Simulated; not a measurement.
# MgO: clusters

The question, for MgO: what cutting a small cluster costs and what it does to the gap.

The COD entry's cell or inner coordinates are ideal or old and differ from later refinements, so a difference from it is no clean test against experiment.

Computed with an electronic-structure code (DFT PBE, scalar-relativistic, plane waves, PAW, unless a step's input says otherwise).

1 further run of the same task is left out (set aside as unsound or not needed).

## Step 1: The system as given

It takes space group Fm-3m (No. 225, cubic). The conventional cell has a = 4.254 Å, b = 4.254 Å, c = 4.254 Å, α = 90.00°, β = 90.00°, γ = 90.00°. Around Mg (site symmetry m-3m) lie 6 O at 2.13 Å. O (site symmetry m-3m) has 6 Mg at 2.13 Å as nearest neighbours.

Coordinates:

```
Mg O
1.0
     0.00000    2.12685    2.12685
     2.12685    0.00000    2.12685
     2.12685    2.12685    0.00000
Mg O
1 1
Cartesian
  0.0000 0.0000 0.0000
  2.1269 2.1269 2.1269
```

It is the result of an earlier relaxation at this level (volume 9.62 Å³/atom; gap on the mesh: 4.46 eV).

## Step 2: The cluster of 6 host atoms, cut as a sphere about point 0.28 0.35 0.15

The cluster is cut from the relaxed crystal and set in a periodic box with vacuum round it. Its excess energy counts from the bulk, -1247.0695 eV an atom.

The cell holds 3 Mg, 3 O: a = 10.600 Å, b = 10.900 Å, c = 11.200 Å, α = 90.00°, β = 90.00°, γ = 90.00°.

## Step 3: Relaxing it

The input, input.yaml:

```yaml
crystal:
  lattice:
    - [10.6, 0.0, 0.0]
    - [0.0, 10.9, 0.0]
    - [0.0, 0.0, 11.2]
  atoms:
    - { symbol: Mg, position: [0.3996767801, 0.4024379696, 0.4050512383] }
    - { symbol: O, position: [0.6003232199, 0.4024379696, 0.4050512383] }
    - { symbol: Mg, position: [0.3996767801, 0.5975620304, 0.5949487617] }
    - { symbol: O, position: [0.6003232199, 0.5975620304, 0.5949487617] }
    - { symbol: Mg, position: [0.6003232199, 0.5975620304, 0.4050512383] }
    - { symbol: O, position: [0.3996767801, 0.5975620304, 0.4050512383] }
basis:
  ecutwfc: 420
kpoints:
  mp_grid: { grid: [1, 1, 1] }
hamiltonian:
  xc: pbe
scf:
  occupations: { method: gaussian, width: 0.05 }
output:
  forces: true
  eigenvalues: true
  populations: true
  write_density: true
  write_potential: true
  elf: true
  volumetric_format: npy
relax:
  adjacent_minimum: "off"
  f_tol: 0.03
  max_steps: 40
```

Command:

```bash
$ dft run input.yaml --threads 4 --pin off --max-ram 11264MiB --backend cpu --events-out ev --progress --plain --runs-dir out
```

Output, shortened:

```text
Warning: RAYON_NUM_THREADS=4 ignored (pool sized by the plan → 4); use --threads N
[...]
Pseudopotentials: kind: paw
Pseudopotential: Mg, paw, valence charge 10, recommended cutoff 420 eV (normal), Mg.paw
Pseudopotential: O, paw, valence charge 6, recommended cutoff 420 eV (normal), O.paw
Functional definition: PBE
[...]
Crystal: 6 atoms, lattice volume = 1294.048 Å³
Basis set: ecut = 420 eV, 25295 PW (Γ), exchange–correlation on 144×150×150 points (8 copies of the dense FFT grid, shifted against one another)
Bands: 30, of which v1, the nominal top of the filled ones, is band 24 counted from 1 (23 counted from 0)
Symmetry: 1 space group operations
Space group: P1 (ITA 1), of the structure as read, at distance tolerance 1.1e-4 Å
k-points: 1
[...]
SCF iter   1: F=—  HF=-7468.599413 eV  |F-HF|=—  |Δ(HF+E_count)|=         —  Δρ=5.23e-3  dr2=4.66e-1  ethr=1.77e-3  ⟨swp⟩=10.0  Hψ=180  notcnv=0
[...]
relax step   1: F+E_penalty+E_count = -7468.59017166 eV  Δ(F+E_penalty+E_count) = +0.000e0 eV  max|allowed force component| = 2.688e0 eV/Å  Δτ_max = 0.0000 Å  (9 SCF iters, dr2 threshold 2.25e-5 eV, accepted)
[...]
relax step   4: F+E_penalty+E_count = -7471.83957343 eV  Δ(F+E_penalty+E_count) = -7.335e-1 eV  max|allowed force component| = 6.171e-1 eV/Å  Δτ_max = 0.1998 Å  (7 SCF iters, dr2 threshold 1.00e-4 eV, accepted)
[...]
relax step   5: F+E_penalty+E_count = -7472.12044569 eV  Δ(F+E_penalty+E_count) = -2.809e-1 eV  max|allowed force component| = 4.705e-1 eV/Å  Δτ_max = 0.1909 Å  (7 SCF iters, dr2 threshold 2.38e-5 eV, accepted)
[...]
SCF iter   4: F=—  HF=-7472.349539 eV  |F-HF|=—  |Δ(HF+E_count)|=   1.17e-2  Δρ=4.38e-4  dr2=2.92e-3  ethr=1.66e-4  ⟨swp⟩=2.0  Hψ=44  notcnv=0  defer=2
```

## Step 4: The log goes on: cluster of 6 atoms cut as a sphere about point 0.28 0.35 0.15

Output, continued, shortened:

```text
SCF iter   5: F=—  HF=-7472.350426 eV  |F-HF|=—  |Δ(HF+E_count)|=   8.87e-4  Δρ=3.10e-4  dr2=1.28e-3  ethr=6.08e-6  ⟨swp⟩=2.0  Hψ=49  notcnv=0  defer=2
[...]
relax step   6: F+E_penalty+E_count = -7472.35062701 eV  Δ(F+E_penalty+E_count) = -2.302e-1 eV  max|allowed force component| = 4.868e-1 eV/Å  Δτ_max = 0.1984 Å  (7 SCF iters, dr2 threshold 1.38e-5 eV, accepted)
[...]
relax step   9: F+E_penalty+E_count = -7472.79115397 eV  Δ(F+E_penalty+E_count) = -3.484e-2 eV  max|allowed force component| = 5.238e-2 eV/Å  Δτ_max = 0.0931 Å  (7 SCF iters, dr2 threshold 7.96e-6 eV, accepted)
[...]
relax step  10: F+E_penalty+E_count = -7472.79194383 eV  Δ(F+E_penalty+E_count) = -7.899e-4 eV  max|allowed force component| = 2.062e-2 eV/Å  Δτ_max = 0.0180 Å  (7 SCF iters, accepted)
[...]
WARN: The output density's exchange-correlation potential varies sharply where the density is thin. Do not read a vacuum level from v_tot or v_xc, or from such a field of the output density. On a cell that repeats whose density bears no net charge and no dipole along the vacuum's axis use [...]
  atom   4  O      0.02061843     0.00220994    -0.00118272
  atom   5  Mg    -0.01880772     0.00040823     0.00012201
  atom   6  O      0.00074895     0.00306476    -0.00258135
[...]
--- Band table (eV) ---
[...]
--- Relaxed structure (10 steps of the walk, 10 accepted, 0 SCFs on fresh bases) ---
  F+E_penalty+E_count = -7472.79194383 eV   max|allowed force component| = 2.062e-2 eV/Å
  atoms:
    - { symbol: Mg, position: [0.4210479892355648, 0.44404014441416534, 0.371234946047029] }
    - { symbol: O, position: [0.5920880239067057, 0.4158697140550488, 0.3675616490234392] }
    - { symbol: Mg, position: [0.4210502563855364, 0.632288445579912, 0.5544753021017997] }
    - { symbol: O, position: [0.5920883901284064, 0.6360843333422803, 0.5818832579935824] }
    - { symbol: Mg, position: [0.6594860592780545, 0.5216783891949766, 0.478903786787529] }
    - { symbol: O, position: [0.31423928106573185, 0.5451630342136168, 0.45604353464662034] }
--- Löwdin populations: 6 sites ---
  site symbol       q [e]
     0     Mg      8.3977
     1      O      7.3790
     2     Mg      8.3977
     3      O      7.3789
     4     Mg      8.3925
     5      O      7.3806
  spilling = 0.014033 (of n_electrons = 48.000000)
```

Wall time 35 s (4 threads of Arm Neoverse N1, shared host); peak memory 0.8 GiB.

Relaxation path:

| step | energy from step 1 (eV/cell) | largest force component (eV/Å) |
| --- | --- | --- |
| 1 | 0.0000 | 2.6875 |
| 2 | -1.6251 | 2.0857 |
| 3 | -2.5159 | 2.9226 |
| 4 | -3.2494 | 0.6171 |
| 5 | -3.5303 | 0.4705 |
| 6 | -3.7605 | 0.4868 |
| 7 | -3.9735 | 0.3478 |
| 8 | -4.1661 | 0.1761 |
| 9 | -4.2010 | 0.0524 |
| 10 | -4.2018 | 0.0206 |

Step 1 is the start.

The atom that moved most is Mg5, by 1.33 Å.

Per atom:

| atom | Löwdin electrons |
| --- | --- |
| Mg1 | 8.40 |
| O2 | 7.38 |
| Mg3 | 8.40 |
| O4 | 7.38 |
| Mg5 | 8.39 |
| O6 | 7.38 |

The Löwdin counts miss 0.67 of the 48 electrons, which the atomic orbitals do not span, so they are no charges.

Density in a lattice plane of the grid's cell (edges 10.60 and 11.20 Å, at 0.632 of the third edge), which holds Mg and O.

Values in e/Å³, 12 rows by 12 columns:
```
 0.00  0.00  0.00  0.00  0.00  0.00  0.00  0.00  0.00  0.00  0.00  0.00
 0.00  0.00  0.00  0.00  0.00  0.00  0.00  0.00  0.00  0.00  0.00  0.00
 0.00  0.00  0.00  0.00  0.00  0.00  0.01  0.01  0.00  0.00  0.00  0.00
 0.00  0.00  0.00  0.00  0.01  0.02  0.10  0.36  0.10  0.01  0.00  0.00
 0.00  0.00  0.00  0.02  0.09 13.47  0.55  6.98  0.79  0.03  0.00  0.00
 0.00  0.00  0.01  0.10  0.30  1.39  0.17  0.49  0.19  0.02  0.00  0.00
 0.00  0.00  0.01  0.10  0.25  0.08  0.03  0.04  0.02  0.01  0.00  0.00
 0.00  0.00  0.00  0.01  0.03  0.02  0.01  0.01  0.01  0.00  0.00  0.00
 0.00  0.00  0.00  0.00  0.00  0.00  0.00  0.00  0.00  0.00  0.00  0.00
 0.00  0.00  0.00  0.00  0.00  0.00  0.00  0.00  0.00  0.00  0.00  0.00
 0.00  0.00  0.00  0.00  0.00  0.00  0.00  0.00  0.00  0.00  0.00  0.00
 0.00  0.00  0.00  0.00  0.00  0.00  0.00  0.00  0.00  0.00  0.00  0.00
```
Columns run along the first of these edges and rows up along the second, over one cell in 12 and 12 even steps from the bottom left corner. Atoms in the plane (fractional): Mg at (0.42, 0.55), O at (0.59, 0.58).

ELF in the same plane.

Ten even steps from '0' (0.00) to '9' (0.82):
```
0000000000000000000000
0000000000000000000000
0000000000000000000000
0000000000000000000000
0000000000111110000000
0000000001245543100000
0000001000069996310000
0000013025349698420000
0000135133429898521000
0000247713228875320000
0001258873114421110000
0000246764211110000000
0000123443100000000000
0000001221000000000000
0000000000000000000000
0000000000000000000000
0000000000000000000000
0000000000000000000000
0000000000000000000000
0000000000000000000000
```
Columns run along the first of these edges and rows up along the second, over one cell in 22 and 20 even steps from the bottom left corner. Atoms in the plane (fractional): Mg at (0.42, 0.55), O at (0.59, 0.58).

Both are smooth fields of the valence electrons: close to the nuclei they are not physical.

Outside the cores ELF peaks at 0.86 in the shell around O, 0.6 Å from O.

## Step 5: Changed: ecutwfc 33.1 Ry, accuracy medium

The input, input.yaml:

```yaml
crystal:
  lattice:
    - [10.6, 0.0, 0.0]
    - [0.0, 10.9, 0.0]
    - [0.0, 0.0, 11.2]
  atoms:
    - { symbol: Mg, position: [0.4210479892, 0.4440401444, 0.371234946] }
    - { symbol: O, position: [0.5920880239, 0.4158697141, 0.367561649] }
    - { symbol: Mg, position: [0.4210502564, 0.6322884456, 0.5544753021] }
    - { symbol: O, position: [0.5920883901, 0.6360843333, 0.581883258] }
    - { symbol: Mg, position: [0.6594860593, 0.5216783892, 0.4789037868] }
    - { symbol: O, position: [0.3142392811, 0.5451630342, 0.4560435346] }
basis:
  ecutwfc: "33.1 Ry"
kpoints:
  mp_grid: { grid: [1, 1, 1] }
hamiltonian:
  xc: pbe
scf:
  occupations: { method: gaussian, width: 0.05 }
output:
  forces: true
  eigenvalues: true
accuracy: medium
```

Command:

```bash
$ dft run input.yaml --threads 4 --pin off --max-ram 11264MiB --backend cpu --events-out ev --progress --plain --runs-dir out
```

Output, shortened:

```text
Warning: RAYON_NUM_THREADS=4 ignored (pool sized by the plan → 4); use --threads N
[...]
[... 4 set-up lines as earlier in the session ...]
[...]
Crystal: 6 atoms, lattice volume = 1294.048 Å³
Basis set: ecut = 450.3484423711014 eV, 28087 PW (Γ), exchange–correlation on 150×160×160 points (8 copies of the dense FFT grid, shifted against one another)
Bands: 30, of which v1, the nominal top of the filled ones, is band 24 counted from 1 (23 counted from 0)
[... 2 set-up lines as earlier in the session ...]
k-points: 1
[...]
SCF iter   1: F=—  HF=-7472.800525 eV  |F-HF|=—  |Δ(HF+E_count)|=         —  Δρ=1.94e-3  dr2=9.27e-2  ethr=1.77e-3  ⟨swp⟩=9.0  Hψ=163  notcnv=0
[...]
SCF iter   9: F=-7472.805646 eV  HF=-7472.805646 eV  |F-HF|=8.98e-10  |Δ(HF+E_count)|=   2.25e-8  Δρ=9.05e-7  dr2=7.43e-9  ethr=2.08e-10  ⟨swp⟩=6.0  Hψ=95  notcnv=0
[...]
SCF converged after 9 iterations
Free energy (F): -7472.805646 eV
[...]
E sigma→0 (E₀):  -7472.805646 eV
Fermi energy:    -3.330667 eV
[...]
--- Forces (eV/Å), atoms counted from 1 ---
  atom   1  Mg    -0.01085000    -0.00147647     0.00497749
  atom   2  O      0.01994745     0.00144946    -0.00302742
  atom   3  Mg    -0.01146830    -0.00550249     0.00173764
  atom   4  O      0.02065085     0.00206310    -0.00134144
  atom   5  Mg    -0.01877141     0.00041055     0.00017585
  atom   6  O      0.00051085     0.00305763    -0.00252440
[...]
--- Band table (eV) ---
[...]
```

It took 3.4 s on 4 threads of Arm Neoverse N1, shared host; peak memory 0.83 GiB.

| run | ending | energy change | gap (eV) | force (eV/Å) | cycles | time |
| --- | --- | --- | --- | --- | --- | --- |
| step 3 | converged | 0 | 2.62 | 0.02 | - | 35 s |
| variant | converged | -2.3 meV/atom | 2.62 | 0.02 | 9 | 3.4 s |

Changing the cutoff and accuracy level moves the energy by -2.3 meV/atom.

Derived from the relaxed structure:

* excess energy (eV per host atom): 1.604
* gap on the mesh (eV): 2.62
* highest filled level under vacuum (eV): 5.26

The structure rebuilt itself on the way: an atom moved by over 0.6 of a bond, or the period by over 15 %.

## Step 6: Summary of results

```
                                                             quantity                                                                                                     value
cluster of 6 host atoms, cut as a sphere about point 0.28 0.35 0.15 *  excess energy 1.604 eV per host atom; gap on the mesh 2.62 eV; highest filled level under vacuum 5.26 eV
   step 5, run with ecutwfc 33.1 Ry, accuracy medium (against step 3)                                                                                             -2.3 meV/atom
```

What this shows: Atoms at the surface miss neighbours, which is what the excess energy pays for. Structures marked * rebuilt themselves, so their names describe the start alone.

These are semilocal Kohn-Sham gaps, which aren't the measured quantity. Such gaps usually fall short of the measured ones.
